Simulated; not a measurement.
**TiHO (doublet): inputs that go wrong**

2 inputs are run for TiHO (doublet) as typed; the log has to tell whether the result can be used and what must change.

Computed with an electronic-structure code, Gaussian basis. Level: the settings change from run to run.

19 further runs of the same task are left out: 3 for a known fault of the program, 8 that didn't finish, 8 set aside as unsound or not needed. Runs told in other sessions of the task aren't counted.

## Step 1: The system

The geometry is a PBE0/def2-TZVP stationary point (not a proven minimum).

3 atoms, charge 0, spin multiplicity 2.

Atoms are counted from 1 here; the program's logs count them from 0.

Bond lengths: Ti1–O2 1.607 Å, Ti1–H3 1.793 Å. Angles: O2–Ti1–H3 119.4°.

As a file:

```xyz
3

Ti    0.00000   -0.07506    0.37592
O     0.00000    0.13914   -1.21643
H     0.00000    1.35603    1.45618
```

## Step 2: Try 1

in.yaml reads:

```yaml
crystal:
  periodic: [false, false, false]
  atoms:
    - {symbol: Ti, position_ang: [0.000000, -0.075060, 0.375924]}
    - {symbol: O, position_ang: [0.000000, 0.139135, -1.216428]}
    - {symbol: H, position_ang: [0.000000, 1.356032, 1.456176]}
basis:
  gaussian: {orbitals: def2-SVPD}
magnetization: {spin_polarized: false, initial_magnetization: 1}
correlation: {method: afqmc, electrons: outside_noble_gas}
scf: {lower_state_search: off}
```

On the command line:

```
> dft run in.yaml --threads 1 --pin off --events-out ev --progress --plain --max-ram 2393MiB
```

Log:

```text
Error: YAML parse error: error: line 10 column 23: unknown variant `afqmc`, expected one of mp2, rpa, ccsd, ccsd_t, bccd, bccd_t, ccsdt, ccsdt_q, ccsdt_q_b, ccsdtq, fci, sc_nevpt2, fic_nevpt4_sd, fic_mrcisd_q, fic_mrcisd_q_relaxed
  --> <input>:10:23
   |
 8 |   gaussian: {orbitals: def2-SVPD}
 9 | magnetization: {spin_polarized: false, initial_magnetization: 1}
10 | correlation: {method: afqmc, electrons: outside_noble_gas}
   |                       ^ unknown variant `afqmc`, expected one of mp2, rpa, ccsd, ccsd_t, bccd, bccd_t, ccsdt, ccsdt_q, ccsdt_q_b, ccsdtq, fci, sc_nevpt2, fic_nevpt4_sd, fic_mrcisd_q, fic_mrcisd_q_relaxed
11 | scf: {lower_state_search: off}
   |
```

Run time: 0.03 s. Hardware: 1 thread of Arm Neoverse N1, shared host.

What is wrong: The run was refused. The method's name isn't one that the program knows. Fix: name one from the list in the message.

## Step 3: Try 2

in.yaml reads:

```yaml
crystal:
  periodic: [false, false, false]
  atoms:
    - {symbol: Ti, position_ang: [0.000000, -0.141841, 0.710384]}
    - {symbol: O, position_ang: [0.000000, 0.262923, -2.298684]}
    - {symbol: H, position_ang: [0.000000, 2.562494, 2.751736]}
basis:
  gaussian: {orbitals: def2-SVP}
magnetization: {spin_polarized: false, initial_magnetization: 1}
hamiltonian: {xc: hf}
output: {orbitals: {seedname: orbitals}}
```

Launched as before.

Log (excerpt; [...] marks lines left out):

```text
Functional definition: HF
  name "HF"
  cite "Fock, Z. Phys. 61, 126 (1930) doi:10.1007/BF01340294"
  parent pbe
[...]
529 factors; integrals over basis functions are off by at most 4.8e-4 eV
[...]
mean field -25125.41539925 eV, -923.3419853040 hartree, gradient 2.6e-6 eV, S^2 0.750000; 21 other end points of the search recorded, 0 dependent functions left out
reference -25125.41539925 eV, -923.3419853040 hartree; 16, 15 occupied and 34, 35 virtual orbitals, 529 factors
Total energy: -25125.41539925 eV, -923.3419853040 hartree
```

Wall time 19 s (1 thread of Arm Neoverse N1, shared host).

Diagnosis: The run converged, which proves nothing about the input. The coordinates are scaled by the bohr-ångström factor. The shortest distance is 3.04 Å, against 1.61 Å in the geometry of step 1. Its energy belongs to another geometry. Fix: restore the coordinates in ångström.

## Step 4: How the runs ended

```
try               level      ended                                                   cause    time
  1   'afqmc'/def2-SVPD    refused      the method's name isn't one that the program knows  0.03 s
  2  HF (ROHF)/def2-SVP  converged  the coordinates are scaled by the bohr-ångström factor    19 s
```

1 refused, 1 converged. The input that converges on a wrong geometry or spin is the dangerous one: no error points at it, so geometry and ⟨S²⟩ have to be checked.
